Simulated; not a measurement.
# CH6ClNSi: a spread of methods and bases, part 2 of 2

Gaussian basis; the settings change from run to run. The steps go on from the part before.

## Step 7: RPA/def2-mTZVPP

Options: multiplicity 3, finite nuclei, a point charge of 0.50 e beside it, the search for lower states set to light.

Input file in.yaml:

```yaml
crystal:
  periodic: [false, false, false]
  atoms:
    - {symbol: C, position_ang: [-0.924340, 0.960315, -0.429601]}
    - {symbol: Si, position_ang: [-0.055585, -0.637614, -0.073375]}
    - {symbol: N, position_ang: [1.200848, -0.379168, 1.050771]}
    - {symbol: Cl, position_ang: [0.594921, -1.392457, -1.900839]}
    - {symbol: H, position_ang: [-1.719983, 0.809460, -1.161595]}
    - {symbol: H, position_ang: [-1.359451, 1.369694, 0.484975]}
    - {symbol: H, position_ang: [-0.226905, 1.694279, -0.841385]}
    - {symbol: H, position_ang: [-0.936542, -1.689533, 0.482583]}
    - {symbol: H, position_ang: [1.847478, 0.382613, 0.917600]}
    - {symbol: H, position_ang: [1.662661, -1.168691, 1.473766]}
basis:
  gaussian: {orbitals: def2-mTZVPP, nuclear_model: gaussian, point_charges: [{charge: 0.50, position_ang: [5.753, -0.142, -0.409]}]}
magnetization: {spin_polarized: true, initial_magnetization: 2}
hamiltonian: {xc: {name: HSE06}}
correlation: {method: rpa}
scf: {lower_state_search: light}
```

On the command line:

```bash
> dft run in.yaml --threads 2 --pin off --events-out ev --progress --plain --max-ram 32768MiB --backend cpu
```

Log, shortened:

```text
Functional definition: HSE06
  name "HSE06"
  cite "Heyd, Scuseria & Ernzerhof, J. Chem. Phys. 118, 8207 (2003) doi:10.1063/1.1564060"
  cite "Krukau, Vydrov, Izmaylov & Scuseria, J. Chem. Phys. 125, 224106 (2006) doi:10.1063/1.2404663"
  cite "Heyd & Scuseria, J. Chem. Phys. 120, 7274 (2004) doi:10.1063/1.1668634"
  cite "Ernzerhof & Perdew, J. Chem. Phys. 109, 3313 (1998) doi:10.1063/1.476928"
  cite "Perdew, Burke & Ernzerhof, Phys. Rev. Lett. 77, 3865 (1996) doi:10.1103/PhysRevLett.77.3865"
  parent pbe
[...]
  # The whole range is PBE's own exchange, as in plane waves. The composition of these papers is wPBEh.
[...]
1172 factors; integrals over basis functions are off by at most 1.1e-3 eV
98 factors; integrals over basis functions are off by at most 3.6e-7 eV
[...]
mean field -23011.22266249 eV, -845.6468352797 hartree, gradient 6.0e-6 eV, S^2 2.005303; 8 other end points of the search recorded, 0 dependent functions left out
12 core orbitals not correlated: weight in the atoms' cores, before any rotation towards them, 1.000 or more for the frozen orbitals, at most 0.000 for the correlated occupied ones
reference -22969.44873731 eV, -844.1116718447 hartree; 14, 12 occupied and 101, 103 virtual orbitals, 1172 factors
Total energy: -22994.72262989 eV, -845.0404702658 hartree
```

Wall time 22 s (2 threads of AMD EPYC 7R13, shared host); peak memory 0.62 GiB.

⟨S²⟩ 2.005.

## Step 8: wB97X/def2-mTZVPP

This run has a point charge of 2.00 e beside it.

in.yaml: that of step 7 with these lines changed.

```diff
@@ -14,6 +14,4 @@
 basis:
-  gaussian: {orbitals: def2-mTZVPP, nuclear_model: gaussian, point_charges: [{charge: 0.50, position_ang: [5.753, -0.142, -0.409]}]}
-magnetization: {spin_polarized: true, initial_magnetization: 2}
-hamiltonian: {xc: {name: HSE06}}
-correlation: {method: rpa}
-scf: {lower_state_search: light}
+  gaussian: {orbitals: def2-mTZVPP, point_charges: [{charge: 2.00, position_ang: [4.693, 0.210, -0.446]}]}
+hamiltonian: {xc: {name: wB97X}}
+output: {forces: true}
```

Same command.

Log, shortened:

```text
Functional definition: wB97X
  name "wB97X"
  cite "Chai & Head-Gordon, J. Chem. Phys. 128, 084106 (2008) doi:10.1063/1.2834918"
  cite "Becke, J. Chem. Phys. 107, 8554 (1997) doi:10.1063/1.475007"
[...]
  # The coefficients of nought are those of the uniform gas.
[...]
      + exact_x_lr(omega)
[...]
      + integral(e_c_pw_opposite_spin*poly(b97_u_opposite, 1, cos1, cos2, cos3, cos4))
1172 factors; integrals over basis functions are off by at most 1.1e-3 eV
324 factors; integrals over basis functions are off by at most 4.8e-6 eV
[...]
mean field -23028.68744058 eV, -846.2886540363 hartree, gradient 3.2e-5 eV, S^2 0.000000; 0 other end points of the search recorded, 0 dependent functions left out
[...]
reference -23028.68741157 eV, -846.2886529703 hartree; 25, 25 occupied and 102, 102 virtual orbitals, 1172 factors
Total energy: -23028.68741157 eV, -846.2886529703 hartree
Atom 0 at    -0.924340     0.960315    -0.429601 Å, force     0.360141    -0.088903     0.087338 eV/Å
Atom 1 at    -0.055585    -0.637614    -0.073375 Å, force    -1.974214    -0.149197    -0.413170 eV/Å
Atom 2 at     1.200848    -0.379168     1.050771 Å, force     1.708568    -0.028487    -0.055010 eV/Å
Atom 3 at     0.594921    -1.392457    -1.900839 Å, force     0.594414     0.030685    -0.104480 eV/Å
Atom 4 at    -1.719983     0.809460    -1.161595 Å, force     0.015954    -0.011346     0.010122 eV/Å
Atom 5 at    -1.359451     1.369694     0.484975 Å, force    -0.023718     0.006573    -0.019449 eV/Å
Atom 6 at    -0.226905     1.694279    -0.841385 Å, force    -0.091781     0.120994    -0.048685 eV/Å
Atom 7 at    -0.936542    -1.689533     0.482583 Å, force     0.302568     0.084716    -0.010822 eV/Å
Atom 8 at     1.847478     0.382613     0.917600 Å, force    -0.349581     0.390217     0.370872 eV/Å
Atom 9 at     1.662661    -1.168691     1.473766 Å, force    -0.192318    -0.141341     0.326327 eV/Å
Dipole moment:    -0.534827     0.155545     0.339587 e Å
```

Wall time 5.5 s (2 threads of AMD EPYC 7R13, shared host).

Largest force 2.022 eV/Å, dipole 3.13 D.

## Step 9: revPBE0/cc-pVTZ-DK

This run has atoms shaken by 0.15 Å.

Input file in.yaml:

```yaml
crystal:
  periodic: [false, false, false]
  atoms:
    - {symbol: C, position_ang: [-0.866608, 1.009252, -0.305437]}
    - {symbol: Si, position_ang: [-0.082570, -0.714514, -0.227299]}
    - {symbol: N, position_ang: [1.177529, -0.264679, 1.232895]}
    - {symbol: Cl, position_ang: [0.671124, -1.245709, -2.054512]}
    - {symbol: H, position_ang: [-1.832785, 0.875088, -0.855327]}
    - {symbol: H, position_ang: [-1.709255, 1.090280, 0.515963]}
    - {symbol: H, position_ang: [-0.394902, 1.609608, -0.778369]}
    - {symbol: H, position_ang: [-1.062671, -1.928184, 0.315620]}
    - {symbol: H, position_ang: [1.914725, 0.353585, 0.803009]}
    - {symbol: H, position_ang: [1.794312, -1.327626, 1.471010]}
basis:
  gaussian: {orbitals: cc-pVTZ-DK}
hamiltonian: {xc: {name: revPBE0}}
output: {forces: true}
```

The command is unchanged.

Log, shortened:

```text
Functional definition: revPBE0
  name "revPBE0"
  cite "Zhang & Yang, Phys. Rev. Lett. 80, 890 (1998) doi:10.1103/PhysRevLett.80.890"
  cite "Adamo & Barone, J. Chem. Phys. 110, 6158 (1999) doi:10.1063/1.478522"
  cite "Perdew, Burke & Ernzerhof, Phys. Rev. Lett. 77, 3865 (1996) doi:10.1103/PhysRevLett.77.3865"
[...]
1303 factors; their error is unknown
[...]
mean field -23077.88530180 eV, -848.0966420887 hartree, gradient 2.1e-5 eV, S^2 0.000000; 0 other end points of the search recorded, 0 dependent functions left out
[...]
reference -23077.88534109 eV, -848.0966435325 hartree; 25, 25 occupied and 187, 187 virtual orbitals, 1303 factors
Total energy: -23077.88534109 eV, -848.0966435325 hartree
Relativity: scalar
Atom 0 at    -0.866608     1.009252    -0.305437 Å, force   -10.052350    -9.960657     5.791903 eV/Å
Atom 1 at    -0.082570    -0.714514    -0.227299 Å, force     0.316864     0.688297     3.824309 eV/Å
Atom 2 at     1.177529    -0.264679     1.232895 Å, force     1.385679    -4.749766    -1.770553 eV/Å
Atom 3 at     0.671124    -1.245709    -2.054512 Å, force     0.243830    -0.187832    -0.288489 eV/Å
Atom 4 at    -1.832785     0.875088    -0.855327 Å, force     0.805036    -0.369355    -1.502546 eV/Å
Atom 5 at    -1.709255     1.090280     0.515963 Å, force     3.045511     1.047136     0.011148 eV/Å
Atom 6 at    -0.394902     1.609608    -0.778369 Å, force     5.916818     8.546590    -4.858582 eV/Å
Atom 7 at    -1.062671    -1.928184     0.315620 Å, force     1.302318     1.596112    -0.738715 eV/Å
Atom 8 at     1.914725     0.353585     0.803009 Å, force    -0.762961    -0.884274     0.497185 eV/Å
Atom 9 at     1.794312    -1.327626     1.471010 Å, force    -2.200745     4.273750    -0.965659 eV/Å
Dipole moment:    -0.069966     0.066827    -0.070156 e Å
```

Wall time 4.5 s (2 threads of AMD EPYC 7R13, shared host); peak memory 0.58 GiB.

Largest force 15.291 eV/Å, dipole 0.57 D.

## Step 10: r2SCANh/def2-mTZVPP

Set apart from the defaults: a point charge of 0.50 e beside it, high accuracy.

Input file in.yaml:

```yaml
crystal:
  periodic: [false, false, false]
  atoms:
    - {symbol: C, position_ang: [-0.924340, 0.960315, -0.429601]}
    - {symbol: Si, position_ang: [-0.055585, -0.637614, -0.073375]}
    - {symbol: N, position_ang: [1.200848, -0.379168, 1.050771]}
    - {symbol: Cl, position_ang: [0.594921, -1.392457, -1.900839]}
    - {symbol: H, position_ang: [-1.719983, 0.809460, -1.161595]}
    - {symbol: H, position_ang: [-1.359451, 1.369694, 0.484975]}
    - {symbol: H, position_ang: [-0.226905, 1.694279, -0.841385]}
    - {symbol: H, position_ang: [-0.936542, -1.689533, 0.482583]}
    - {symbol: H, position_ang: [1.847478, 0.382613, 0.917600]}
    - {symbol: H, position_ang: [1.662661, -1.168691, 1.473766]}
basis:
  gaussian: {orbitals: def2-mTZVPP, point_charges: [{charge: 0.50, position_ang: [5.728, -0.480, -0.853]}]}
hamiltonian: {xc: {name: r2SCANh}}
accuracy: high
```

The command is unchanged.

Log, shortened:

```text
Functional definition: r2SCANh
  name "r2SCANh"
  cite "Bursch, Neugebauer, Ehlert & Grimme, J. Chem. Phys. 156, 134105 (2022) doi:10.1063/5.0086040"
  cite "Furness, Kaplan, Ning, Perdew & Sun, J. Phys. Chem. Lett. 11, 8208 (2020) doi:10.1021/acs.jpclett.0c02405"
  cite "Furness, Kaplan, Ning, Perdew & Sun, J. Phys. Chem. Lett. 11, 9248 (2020) doi:10.1021/acs.jpclett.0c03077"
  parent r2scan
[...]
2630 factors; integrals over basis functions are off by at most 2.3e-8 eV
[...]
mean field -23026.02450038 eV, -846.1907927891 hartree, gradient 6.3e-8 eV, S^2 0.000000; 0 other end points of the search recorded, 0 dependent functions left out
reference -23026.02450108 eV, -846.1907928148 hartree; 25, 25 occupied and 102, 102 virtual orbitals, 2630 factors
Total energy: -23026.02450108 eV, -846.1907928148 hartree
```

Run time: 9.5 s. Hardware: 2 threads of AMD EPYC 7R13, shared host; peak memory 0.65 GiB.

## Step 11: The runs in one table

| level | charge | multiplicity | geometry | functions | energy (eV) | time |
| --- | --- | --- | --- | --- | --- | --- |
| revPBE0/def2-TZVP | 0 | 1 | relaxed | 172 | -23025.035 | 2.1 s |
| HSE06/cc-pVTZ-DK | 0 | 1 | relaxed | 212 | -23075.035 | 16 s |
| PBE/ANO-RCC-VTZP | -1 | 2 | shaken | 212 | -23073.491 | 14 s |
| PBE-QIDH/def2-SVP | 1 | 2 | relaxed | 94 | -22992.342 | 8 s |
| CAM-B3LYP/cc-pVDZ | 0 | 1 | relaxed | 94 | -23026.913 | 6.5 s |
| RPA/def2-mTZVPP | 0 | 3 | relaxed, point charge | 127 | -22994.723 | 22 s |
| wB97X/def2-mTZVPP | 0 | 1 | relaxed, point charge | 127 | -23028.687 | 5.5 s |
| revPBE0/cc-pVTZ-DK | 0 | 1 | shaken | 212 | -23077.885 | 4.5 s |
| r2SCANh/def2-mTZVPP | 0 | 1 | relaxed, point charge | 127 | -23026.025 | 9.5 s |

## Step 12: What came out

The summary covers parts 1 to 2.

| quantity | value |
| --- | --- |
| runs | 9 |
| quickest | revPBE0/def2-TZVP, 2.1 s |
| slowest | RPA/def2-mTZVPP, 22 s |
| spread of total energies, same state and geometry | 50.0 eV |

**Reading.** RPA/def2-mTZVPP took 10 times as long as revPBE0/def2-TZVP. The jobs differ in tasks and options as well as level. The totals spread over 50 eV; they can't be compared across methods or bases. Some of these runs are scalar-relativistic and others not, which shifts the totals of all-electron atoms past neon by eV; core potentials, where a basis has them, take the core out of the total altogether. At the PBE0-D4/def2-TZVP geometry and in the same state, runs without warnings or point charges leave forces up to 0.59 eV/Å (CAM-B3LYP/cc-pVDZ), against 15.3 eV/Å where the atoms were moved.
